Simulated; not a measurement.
**C4H15GeNSi: one molecule under many settings**

How do the results and run time of C4H15GeNSi respond when the settings are drawn wide?

The runs use an electronic-structure code, Gaussian basis; the settings change from run to run.

## (1) The geometry

The structure was relaxed beforehand with PBE0-D4 in a triple-zeta def2 set.

22 atoms, charge 0, spin multiplicity 1.

Atoms are counted from 1 here; the program's logs count them from 0.

Bond lengths: C1–N2 1.456 Å, C1–H8 1.095 Å, C1–H9 1.099 Å, C1–H10 1.096 Å, N2–Ge3 1.835 Å, N2–Si4 1.735 Å, Ge3–H11 1.547 Å, Ge3–H12 1.533 Å, Ge3–H13 1.542 Å, Si4–C5 1.876 Å, Si4–C6 1.870 Å, Si4–C7 1.874 Å, C5–H14 1.094 Å, C5–H15 1.093 Å, C5–H16 1.094 Å, C6–H17 1.092 Å, C6–H18 1.093 Å, C6–H19 1.094 Å and more. Angles: N2–C1–H8 110.9°, N2–C1–H9 113.0°, N2–C1–H10 111.4°, H8–C1–H9 107.1°, H8–C1–H10 106.6°, H9–C1–H10 107.5°, C1–N2–Ge3 114.0°, C1–N2–Si4 117.6°, Ge3–N2–Si4 126.8°, N2–Ge3–H11 111.2°, N2–Ge3–H12 110.0°, N2–Ge3–H13 107.0°, H11–Ge3–H12 109.6°, H11–Ge3–H13 108.1°, H12–Ge3–H13 110.8°, N2–Si4–C5 110.5°, N2–Si4–C6 109.8°, N2–Si4–C7 109.6° and more.

## (2) PBE-QIDH/def2-TZVPD

This run has atoms shaken by 0.15 Å, high accuracy.

Contents of in.yaml:

```yaml
crystal:
  periodic: [false, false, false]
  atoms:
    - {symbol: C, position_ang: [1.920395, -0.218639, -0.472847]}
    - {symbol: N, position_ang: [0.889589, -0.524935, 0.497448]}
    - {symbol: Ge, position_ang: [0.864713, -1.954707, 1.463657]}
    - {symbol: Si, position_ang: [-0.638239, 0.575383, -0.297455]}
    - {symbol: C, position_ang: [-1.141272, 0.195102, -2.232632]}
    - {symbol: C, position_ang: [-2.164109, -0.015910, 0.758257]}
    - {symbol: C, position_ang: [0.097501, 2.152239, 0.354946]}
    - {symbol: H, position_ang: [2.178433, 0.545183, -0.937781]}
    - {symbol: H, position_ang: [2.001993, -1.283405, -1.109949]}
    - {symbol: H, position_ang: [2.825402, -0.476835, 0.185413]}
    - {symbol: H, position_ang: [0.432795, -3.350046, 0.412227]}
    - {symbol: H, position_ang: [-0.581465, -2.057942, 2.291377]}
    - {symbol: H, position_ang: [1.936304, -1.816566, 2.149766]}
    - {symbol: H, position_ang: [0.061295, 0.558078, -2.488274]}
    - {symbol: H, position_ang: [-1.335108, -0.682305, -2.151823]}
    - {symbol: H, position_ang: [-1.704743, 1.048216, -2.158780]}
    - {symbol: H, position_ang: [-1.613574, 0.376734, 2.109954]}
    - {symbol: H, position_ang: [-2.433649, -0.967985, 0.944370]}
    - {symbol: H, position_ang: [-2.879918, 0.794445, 0.446598]}
    - {symbol: H, position_ang: [0.614163, 2.631426, -0.363653]}
    - {symbol: H, position_ang: [0.361088, 2.527628, 1.189066]}
    - {symbol: H, position_ang: [-0.910046, 3.304640, -0.100462]}
basis:
  gaussian: {orbitals: def2-TZVPD}
hamiltonian: {xc: {name: PBE-QIDH}}
accuracy: high
output: {forces: true}
```

On the command line:

```console
$ dft run in.yaml --threads 5 --pin off --events-out ev --progress --plain --max-ram 66560MiB --backend cuda --devices 0, --max-vram 37GiB
```

The log of the run, cut to the lines that bear on the results:

```text
Functional definition: PBE-QIDH
  name "PBE-QIDH"
  cite "Brémond, Sancho-García, Pérez-Jiménez & Adamo, J. Chem. Phys. 141, 031101 (2014) doi:10.1063/1.4890314"
  cite "Perdew, Burke & Ernzerhof, Phys. Rev. Lett. 77, 3865 (1996) doi:10.1103/PhysRevLett.77.3865"
[...]
7057 factors; integrals over basis functions are off by at most 8.7e-9 eV
[...]
mean field -70227.47803427 eV, -2580.8122158652 hartree, gradient 3.2e-8 eV, S^2 0.000000; 0 other end points of the search recorded, 0 dependent functions left out
19 core orbitals not correlated: weight in the atoms' cores, before any rotation towards them, 1.000 or more for the frozen orbitals, at most 0.000 for the correlated occupied ones
reference -70227.47803653 eV, -2580.8122159480 hartree; 27, 27 occupied and 371, 371 virtual orbitals, 7057 factors
second order -40.89694272 eV of doubles, -0.00000000 eV of singles
[...]
Total energy: -70241.11035077 eV, -2581.3131942560 hartree
Atom 0 at     1.920395    -0.218639    -0.472847 Å, force     1.609986   -14.079555     5.786312 eV/Å
Atom 1 at     0.889589    -0.524935     0.497448 Å, force    -4.129673     6.204461    -4.108009 eV/Å
Atom 2 at     0.864713    -1.954707     1.463657 Å, force    -9.363357    -4.093488    -3.895213 eV/Å
Atom 3 at    -0.638239     0.575383    -0.297455 Å, force     0.707753    -4.303916     3.531664 eV/Å
[...]
Atom 6 at     0.097501     2.152239     0.354946 Å, force    -6.970035     0.519553    -6.899317 eV/Å
Atom 7 at     2.178433     0.545183    -0.937781 Å, force     0.860670     7.545477    -4.172048 eV/Å
Atom 8 at     2.001993    -1.283405    -1.109949 Å, force    -0.081725     3.207521     0.261612 eV/Å
Atom 9 at     2.825402    -0.476835     0.185413 Å, force    -0.134886     0.886248    -1.197102 eV/Å
Atom 10 at     0.432795    -3.350046     0.412227 Å, force     1.262261     1.589425     1.429042 eV/Å
Atom 11 at    -0.581465    -2.057942     2.291377 Å, force     1.789981     0.417445    -0.573894 eV/Å
Atom 12 at     1.936304    -1.816566     2.149766 Å, force     6.607754    -0.077409     4.315482 eV/Å
Atom 13 at     0.061295     0.558078    -2.488274 Å, force    -3.704740    -1.522345    -0.347481 eV/Å
Atom 14 at    -1.335108    -0.682305    -2.151823 Å, force    -2.771844   -10.583041     0.205799 eV/Å
Atom 15 at    -1.704743     1.048216    -2.158780 Å, force    -2.251697     1.526483    -1.171930 eV/Å
Atom 16 at    -1.613574     0.376734     2.109954 Å, force    -1.926941    -0.980871    -4.143373 eV/Å
Atom 17 at    -2.433649    -0.967985     0.944370 Å, force    -1.218165    -3.058837     0.003452 eV/Å
Atom 18 at    -2.879918     0.794445     0.446598 Å, force    -0.140526    -1.308910     0.960144 eV/Å
Atom 19 at     0.614163     2.631426    -0.363653 Å, force     2.907315     1.084812    -2.700930 eV/Å
Atom 20 at     0.361088     2.527628     1.189066 Å, force     1.531793     1.617291     6.554318 eV/Å
Atom 21 at    -0.910046     3.304640    -0.100462 Å, force     1.901031    -3.122165     1.465259 eV/Å
Dipole moment:     0.069231     0.418261    -0.138249 e Å
```

Run time: 28 s. Hardware: 1 × H100 (card shared with other runs) with 5 threads of AMD EPYC 7R13, shared host; peak host memory 7.2 GiB.

Largest force 15.397 eV/Å, dipole 2.14 D.

## (3) B3LYP5/cc-pVTZ-DK

Options: charge +1, multiplicity 2, density fitting with cc-pVTZ-jkfit.

Contents of in.yaml:

```yaml
crystal:
  periodic: [false, false, false]
  atoms:
    - {symbol: C, position_ang: [2.039852, -0.483508, -0.501627]}
    - {symbol: N, position_ang: [0.818706, -0.572918, 0.286906]}
    - {symbol: Ge, position_ang: [0.728633, -2.060248, 1.358285]}
    - {symbol: Si, position_ang: [-0.489407, 0.485313, -0.134775]}
    - {symbol: C, position_ang: [-0.971199, 0.250815, -1.932300]}
    - {symbol: C, position_ang: [-1.967649, 0.127131, 0.952387]}
    - {symbol: C, position_ang: [0.040092, 2.266666, 0.109754]}
    - {symbol: H, position_ang: [2.141519, 0.508464, -0.952859]}
    - {symbol: H, position_ang: [2.078142, -1.215775, -1.319899]}
    - {symbol: H, position_ang: [2.929384, -0.636796, 0.120384]}
    - {symbol: H, position_ang: [0.539635, -3.344931, 0.518013]}
    - {symbol: H, position_ang: [-0.430039, -1.920371, 2.352214]}
    - {symbol: H, position_ang: [2.076756, -2.165450, 2.099271]}
    - {symbol: H, position_ang: [-0.124125, 0.431872, -2.599927]}
    - {symbol: H, position_ang: [-1.324838, -0.767888, -2.113345]}
    - {symbol: H, position_ang: [-1.769470, 0.940912, -2.220374]}
    - {symbol: H, position_ang: [-1.741589, 0.266136, 2.012081]}
    - {symbol: H, position_ang: [-2.349063, -0.887925, 0.816974]}
    - {symbol: H, position_ang: [-2.774434, 0.818327, 0.691156]}
    - {symbol: H, position_ang: [0.908709, 2.526310, -0.500966]}
    - {symbol: H, position_ang: [0.298765, 2.454071, 1.154979]}
    - {symbol: H, position_ang: [-0.767980, 2.949793, -0.167734]}
basis:
  gaussian: {orbitals: cc-pVTZ-DK, fitting: {mean_field: cc-pVTZ-jkfit}}
total_charge: 1
magnetization: {spin_polarized: true, initial_magnetization: 1}
hamiltonian: {xc: {name: B3LYP5}}
```

The command is unchanged.

The log of the run, cut to the lines that bear on the results:

```text
Functional definition: B3LYP5
  name "B3LYP5"
  cite "Stephens, Devlin, Chabalowski & Frisch, J. Phys. Chem. 98, 11623 (1994) doi:10.1021/j100096a001"
  cite "Becke, Phys. Rev. A 38, 3098 (1988) doi:10.1103/PhysRevA.38.3098"
  cite "Lee, Yang & Parr, Phys. Rev. B 37, 785 (1988) doi:10.1103/PhysRevB.37.785"
  cite "Vosko, Wilk & Nusair, Can. J. Phys. 58, 1200 (1980) doi:10.1139/p80-159"
[...]
1173 factors; integrals over basis functions are off by at most 7.2e-1 eV
[...]
mean field -70880.10231876 eV, -2604.7957159555 hartree, gradient 2.7e-5 eV, S^2 0.756111; 0 other end points of the search recorded, 0 dependent functions left out
reference -70880.10266357 eV, -2604.7957286269 hartree; 46, 45 occupied and 391, 392 virtual orbitals, 1173 factors
Total energy: -70880.10266357 eV, -2604.7957286269 hartree
Relativity: scalar
```

Wall time 11 s (1 × H100 (card shared with other runs) with 5 threads of AMD EPYC 7R13, shared host).

⟨S²⟩ 0.756.

## (4) CAM-B3LYP/aug-pcseg-2

Options: charge +1, multiplicity 2, D4 dispersion, the search for lower states set to off.

Changes to in.yaml since step 3:

```diff
@@ -26,5 +26,7 @@
 basis:
-  gaussian: {orbitals: cc-pVTZ-DK, fitting: {mean_field: cc-pVTZ-jkfit}}
+  gaussian: {orbitals: aug-pcseg-2}
 total_charge: 1
 magnetization: {spin_polarized: true, initial_magnetization: 1}
-hamiltonian: {xc: {name: B3LYP5}}
+hamiltonian: {xc: {name: CAM-B3LYP}, dispersion: d4}
+scf: {lower_state_search: off}
+output: {forces: true}
```

The command is unchanged.

The log of the run, cut to the lines that bear on the results:

```text
Functional definition: CAM-B3LYP
  name "CAM-B3LYP"
  cite "Yanai, Tew & Handy, Chem. Phys. Lett. 393, 51 (2004) doi:10.1016/j.cplett.2004.06.011"
  cite "Iikura, Tsuneda, Yanai & Hirao, J. Chem. Phys. 115, 3540 (2001) doi:10.1063/1.1383587"
  cite "Becke, Phys. Rev. A 38, 3098 (1988) doi:10.1103/PhysRevA.38.3098"
  cite "Lee, Yang & Parr, Phys. Rev. B 37, 785 (1988) doi:10.1103/PhysRevB.37.785"
  cite "Vosko, Wilk & Nusair, Can. J. Phys. 58, 1200 (1980) doi:10.1139/p80-159"
[...]
  # Exact exchange under (alpha + beta erf(omega r))/r, Becke's under what is left of 1/r.
[...]
2728 factors; their error is unknown
1228 factors; integrals over basis functions are off by at most 2.0e-5 eV
[...]
mean field -70276.33511979 eV, -2582.6076806414 hartree, gradient 9.7e-6 eV, S^2 0.756928; 0 other end points of the search recorded, 0 dependent functions left out
[...]
Atom 14 at    -1.324838    -0.767888    -2.113345 Å, force     0.006710     0.125608    -0.007383 eV/Å
Atom 15 at    -1.769470     0.940912    -2.220374 Å, force     0.120078    -0.005839     0.341848 eV/Å
Atom 16 at    -1.741589     0.266136     2.012081 Å, force    -0.089665     0.005179    -0.085046 eV/Å
Atom 17 at    -2.349063    -0.887925     0.816974 Å, force    -0.030048     0.109837     0.035359 eV/Å
Atom 18 at    -2.774434     0.818327     0.691156 Å, force     0.159291    -0.064204    -0.019955 eV/Å
Atom 19 at     0.908709     2.526310    -0.500966 Å, force    -0.099965     0.018556     0.065800 eV/Å
Atom 20 at     0.298765     2.454071     1.154979 Å, force    -0.045887     0.040088    -0.112901 eV/Å
Atom 21 at    -0.767980     2.949793    -0.167734 Å, force    -0.014870    -0.297836     0.012614 eV/Å
Dipole moment:     0.346182     0.080021    -0.298982 e Å
Checks for a lower state left out: stability, starts, cluster_reference, orbital_swaps, neighbouring_geometries, increment
```

Run time: 15 s. Hardware: 1 × H100 (card shared with other runs) with 5 threads of AMD EPYC 7R13, shared host; peak host memory 1.8 GiB.

Largest force 3.567 eV/Å, ⟨S²⟩ 0.757.

## (5) HSE06/def2-mTZVP

This run has high accuracy.

Changes to in.yaml since step 4:

```diff
@@ -26,7 +26,4 @@
 basis:
-  gaussian: {orbitals: aug-pcseg-2}
-total_charge: 1
-magnetization: {spin_polarized: true, initial_magnetization: 1}
-hamiltonian: {xc: {name: CAM-B3LYP}, dispersion: d4}
-scf: {lower_state_search: off}
-output: {forces: true}
+  gaussian: {orbitals: def2-mTZVP}
+hamiltonian: {xc: {name: HSE06}}
+accuracy: high
```

On the command line:

```console
$ dft run in.yaml --threads 5 --pin off --events-out ev --progress --plain --max-ram 66560MiB --backend cpu
```

The log of the run, cut to the lines that bear on the results:

```text
Functional definition: HSE06
  name "HSE06"
  cite "Heyd, Scuseria & Ernzerhof, J. Chem. Phys. 118, 8207 (2003) doi:10.1063/1.1564060"
  cite "Krukau, Vydrov, Izmaylov & Scuseria, J. Chem. Phys. 125, 224106 (2006) doi:10.1063/1.2404663"
  cite "Heyd & Scuseria, J. Chem. Phys. 120, 7274 (2004) doi:10.1063/1.1668634"
  cite "Ernzerhof & Perdew, J. Chem. Phys. 109, 3313 (1998) doi:10.1063/1.476928"
  cite "Perdew, Burke & Ernzerhof, Phys. Rev. Lett. 77, 3865 (1996) doi:10.1103/PhysRevLett.77.3865"
  parent pbe
[...]
  # The whole range is PBE's own exchange, as in plane waves. The composition of these papers is wPBEh.
[...]
4241 factors; integrals over basis functions are off by at most 1.5e-8 eV
164 factors; integrals over basis functions are off by at most 1.6e-9 eV
[...]
mean field -70263.53283680 eV, -2582.1372054193 hartree, gradient 8.5e-8 eV, S^2 0.000000; 0 other end points of the search recorded, 0 dependent functions left out
reference -70263.53284240 eV, -2582.1372056250 hartree; 46, 46 occupied and 152, 152 virtual orbitals, 4241 factors
Total energy: -70263.53284240 eV, -2582.1372056250 hartree
```

Wall time 15 s (5 threads of AMD EPYC 7R13, shared host); peak memory 1.6 GiB.

## (6) PBE0/6-31G*

Set apart from the defaults: D4 dispersion, the search for lower states set to off.

Changes to in.yaml since step 5:

```diff
@@ -26,4 +26,5 @@
 basis:
-  gaussian: {orbitals: def2-mTZVP}
-hamiltonian: {xc: {name: HSE06}}
-accuracy: high
+  gaussian: {orbitals: "6-31G*"}
+hamiltonian: {xc: {name: PBE0}, dispersion: d4}
+scf: {lower_state_search: off}
+output: {forces: true}
```

The command is unchanged.

The log of the run, cut to the lines that bear on the results:

```text
Functional definition: PBE0
  name "PBE0"
  cite "Adamo & Barone, J. Chem. Phys. 110, 6158 (1999) doi:10.1063/1.478522"
  cite "Perdew, Burke & Ernzerhof, Phys. Rev. Lett. 77, 3865 (1996) doi:10.1103/PhysRevLett.77.3865"
  parent pbe
[...]
1662 factors; integrals over basis functions are off by at most 9.3e-4 eV
[...]
mean field -70254.21964652 eV, -2581.7949519893 hartree, gradient 3.5e-6 eV, S^2 0.000000; 0 other end points of the search recorded, 0 dependent functions left out
[...]
reference -70254.21967631 eV, -2581.7949530839 hartree; 46, 46 occupied and 113, 113 virtual orbitals, 1662 factors
Total energy: -70254.74388019 eV, -2581.8142172213 hartree
Atom 0 at     2.039852    -0.483508    -0.501627 Å, force     0.013622    -0.043255    -0.000820 eV/Å
Atom 1 at     0.818706    -0.572918     0.286906 Å, force     0.218259    -0.096590     0.079444 eV/Å
[...]
Atom 14 at    -1.324838    -0.767888    -2.113345 Å, force    -0.030194    -0.083614    -0.028481 eV/Å
Atom 15 at    -1.769470     0.940912    -2.220374 Å, force    -0.071723     0.055031    -0.046257 eV/Å
Atom 16 at    -1.741589     0.266136     2.012081 Å, force     0.003774     0.010276     0.095237 eV/Å
Atom 17 at    -2.349063    -0.887925     0.816974 Å, force    -0.046596    -0.086561    -0.000988 eV/Å
Atom 18 at    -2.774434     0.818327     0.691156 Å, force    -0.084407     0.050640    -0.003203 eV/Å
Atom 19 at     0.908709     2.526310    -0.500966 Å, force     0.081738     0.044380    -0.043819 eV/Å
Atom 20 at     0.298765     2.454071     1.154979 Å, force     0.025636     0.029453     0.083109 eV/Å
Atom 21 at    -0.767980     2.949793    -0.167734 Å, force    -0.060508     0.075916    -0.020901 eV/Å
Dipole moment:     0.003555     0.044460    -0.065111 e Å
Checks for a lower state left out: stability, starts, cluster_reference, orbital_swaps, neighbouring_geometries, increment
```

Run time: 4.4 s. Hardware: 5 threads of AMD EPYC 7R13, shared host.

Largest force 0.252 eV/Å, dipole 0.38 D.

## (7) wB97X/def2-SVPD

Set apart from the defaults: atoms shaken by 0.03 Å, a point charge of 2.00 e beside it.

Contents of in.yaml:

```yaml
crystal:
  periodic: [false, false, false]
  atoms:
    - {symbol: C, position_ang: [2.010108, -0.467975, -0.507537]}
    - {symbol: N, position_ang: [0.797408, -0.579995, 0.265369]}
    - {symbol: Ge, position_ang: [0.709919, -2.026059, 1.326657]}
    - {symbol: Si, position_ang: [-0.525285, 0.532026, -0.128561]}
    - {symbol: C, position_ang: [-0.957696, 0.269800, -1.965229]}
    - {symbol: C, position_ang: [-1.952354, 0.102930, 1.002936]}
    - {symbol: C, position_ang: [-0.001979, 2.282173, 0.134584]}
    - {symbol: H, position_ang: [2.170197, 0.533022, -0.974064]}
    - {symbol: H, position_ang: [2.019284, -1.247554, -1.279132]}
    - {symbol: H, position_ang: [2.963571, -0.597567, 0.143134]}
    - {symbol: H, position_ang: [0.523002, -3.351205, 0.532652]}
    - {symbol: H, position_ang: [-0.438637, -1.922550, 2.407333]}
    - {symbol: H, position_ang: [2.035596, -2.135575, 2.036186]}
    - {symbol: H, position_ang: [-0.068996, 0.488043, -2.686801]}
    - {symbol: H, position_ang: [-1.305299, -0.792184, -2.103093]}
    - {symbol: H, position_ang: [-1.742732, 0.961573, -2.299967]}
    - {symbol: H, position_ang: [-1.725074, 0.294472, 2.012747]}
    - {symbol: H, position_ang: [-2.312832, -0.894956, 0.765115]}
    - {symbol: H, position_ang: [-2.714902, 0.847229, 0.696410]}
    - {symbol: H, position_ang: [0.992250, 2.536285, -0.548862]}
    - {symbol: H, position_ang: [0.267292, 2.459850, 1.175910]}
    - {symbol: H, position_ang: [-0.750912, 2.941734, -0.169777]}
basis:
  gaussian: {orbitals: def2-SVPD, point_charges: [{charge: 2.00, position_ang: [6.467, 0.583, -0.012]}]}
hamiltonian: {xc: {name: wB97X}}
```

On the command line:

```console
$ dft run in.yaml --threads 5 --pin off --events-out ev --progress --plain --max-ram 66560MiB --backend cuda --devices 0, --max-vram 37GiB
```

The log of the run, cut to the lines that bear on the results:

```text
Functional definition: wB97X
  name "wB97X"
  cite "Chai & Head-Gordon, J. Chem. Phys. 128, 084106 (2008) doi:10.1063/1.2834918"
  cite "Becke, J. Chem. Phys. 107, 8554 (1997) doi:10.1063/1.475007"
[...]
  # The coefficients of nought are those of the uniform gas.
[...]
      + exact_x_lr(omega)
[...]
      + integral(e_c_pw_opposite_spin*poly(b97_u_opposite, 1, cos1, cos2, cos3, cos4))
2473 factors; their error is unknown
972 factors; integrals over basis functions are off by at most 1.7e-6 eV
[...]
mean field -70266.27501237 eV, -2582.2379785128 hartree, gradient 1.3e-5 eV, S^2 0.000000; 0 other end points of the search recorded, 0 dependent functions left out
reference -70266.27495991 eV, -2582.2379765849 hartree; 46, 46 occupied and 236, 236 virtual orbitals, 2473 factors
Total energy: -70266.27495991 eV, -2582.2379765849 hartree
```

Run time: 5.5 s. Hardware: 1 × H100 (card shared with other runs) with 5 threads of AMD EPYC 7R13, shared host.

## (8) wB97X-V/pcseg-2

Options: multiplicity 3, density fitting with cc-pVTZ-jkfit, the search for lower states set to light.

Contents of in.yaml:

```yaml
crystal:
  periodic: [false, false, false]
  atoms:
    - {symbol: C, position_ang: [2.039852, -0.483508, -0.501627]}
    - {symbol: N, position_ang: [0.818706, -0.572918, 0.286906]}
    - {symbol: Ge, position_ang: [0.728633, -2.060248, 1.358285]}
    - {symbol: Si, position_ang: [-0.489407, 0.485313, -0.134775]}
    - {symbol: C, position_ang: [-0.971199, 0.250815, -1.932300]}
    - {symbol: C, position_ang: [-1.967649, 0.127131, 0.952387]}
    - {symbol: C, position_ang: [0.040092, 2.266666, 0.109754]}
    - {symbol: H, position_ang: [2.141519, 0.508464, -0.952859]}
    - {symbol: H, position_ang: [2.078142, -1.215775, -1.319899]}
    - {symbol: H, position_ang: [2.929384, -0.636796, 0.120384]}
    - {symbol: H, position_ang: [0.539635, -3.344931, 0.518013]}
    - {symbol: H, position_ang: [-0.430039, -1.920371, 2.352214]}
    - {symbol: H, position_ang: [2.076756, -2.165450, 2.099271]}
    - {symbol: H, position_ang: [-0.124125, 0.431872, -2.599927]}
    - {symbol: H, position_ang: [-1.324838, -0.767888, -2.113345]}
    - {symbol: H, position_ang: [-1.769470, 0.940912, -2.220374]}
    - {symbol: H, position_ang: [-1.741589, 0.266136, 2.012081]}
    - {symbol: H, position_ang: [-2.349063, -0.887925, 0.816974]}
    - {symbol: H, position_ang: [-2.774434, 0.818327, 0.691156]}
    - {symbol: H, position_ang: [0.908709, 2.526310, -0.500966]}
    - {symbol: H, position_ang: [0.298765, 2.454071, 1.154979]}
    - {symbol: H, position_ang: [-0.767980, 2.949793, -0.167734]}
basis:
  gaussian: {orbitals: pcseg-2, fitting: {mean_field: cc-pVTZ-jkfit}}
magnetization: {spin_polarized: true, initial_magnetization: 2}
hamiltonian: {xc: {name: wB97X-V}}
scf: {lower_state_search: light}
output: {forces: true}
```

The command is unchanged.

The log of the run, cut to the lines that bear on the results:

```text
Functional definition: wB97X-V
  name "wB97X-V"
  cite "Mardirossian & Head-Gordon, Phys. Chem. Chem. Phys. 16, 9904 (2014) doi:10.1039/C3CP54374A"
  cite "Becke, J. Chem. Phys. 107, 8554 (1997) doi:10.1063/1.475007"
  cite "Vydrov & Van Voorhis, J. Chem. Phys. 133, 244103 (2010) doi:10.1063/1.3521275"
[...]
      + integral(e_c_pw_opposite_spin*poly(b97_u_opposite, cos0, cos1)) + vv10(b, c)
1173 factors; integrals over basis functions are off by at most 8.1e-1 eV
1173 factors; integrals over basis functions are off by at most 2.8e-6 eV
[...]
mean field -70270.35784543 eV, -2582.3880198601 hartree, gradient 3.3e-5 eV, S^2 2.006213; 6 other end points of the search recorded, 0 dependent functions left out
[...]
reference -70270.35784517 eV, -2582.3880198508 hartree; 47, 45 occupied and 390, 392 virtual orbitals, 1173 factors
Total energy: -70270.35784517 eV, -2582.3880198508 hartree
[...]
Atom 12 at     2.076756    -2.165450     2.099271 Å, force    -0.148926     0.167604    -0.208497 eV/Å
Atom 13 at    -0.124125     0.431872    -2.599927 Å, force    -0.021171    -0.011774    -0.021486 eV/Å
Atom 14 at    -1.324838    -0.767888    -2.113345 Å, force     0.014015     0.002262     0.000231 eV/Å
Atom 15 at    -1.769470     0.940912    -2.220374 Å, force    -0.051466     0.103200     0.159283 eV/Å
Atom 16 at    -1.741589     0.266136     2.012081 Å, force    -0.003407    -0.035444    -0.008975 eV/Å
Atom 17 at    -2.349063    -0.887925     0.816974 Å, force     0.045001     0.012375     0.031836 eV/Å
Atom 18 at    -2.774434     0.818327     0.691156 Å, force    -0.040345     0.110909    -0.073357 eV/Å
Atom 19 at     0.908709     2.526310    -0.500966 Å, force    -0.004363     0.017887     0.013533 eV/Å
Atom 20 at     0.298765     2.454071     1.154979 Å, force     0.003572     0.038026     0.011539 eV/Å
Atom 21 at    -0.767980     2.949793    -0.167734 Å, force    -0.120069    -0.065385    -0.010892 eV/Å
Dipole moment:     0.024420     0.881522    -0.702938 e Å
```

Run time: 19 s. Hardware: 1 × H100 (card shared with other runs) with 5 threads of AMD EPYC 7R13, shared host; peak host memory 1.1 GiB.

Largest force 5.470 eV/Å, dipole 5.42 D, ⟨S²⟩ 2.006.

(Part 1 of 2 ends here.)
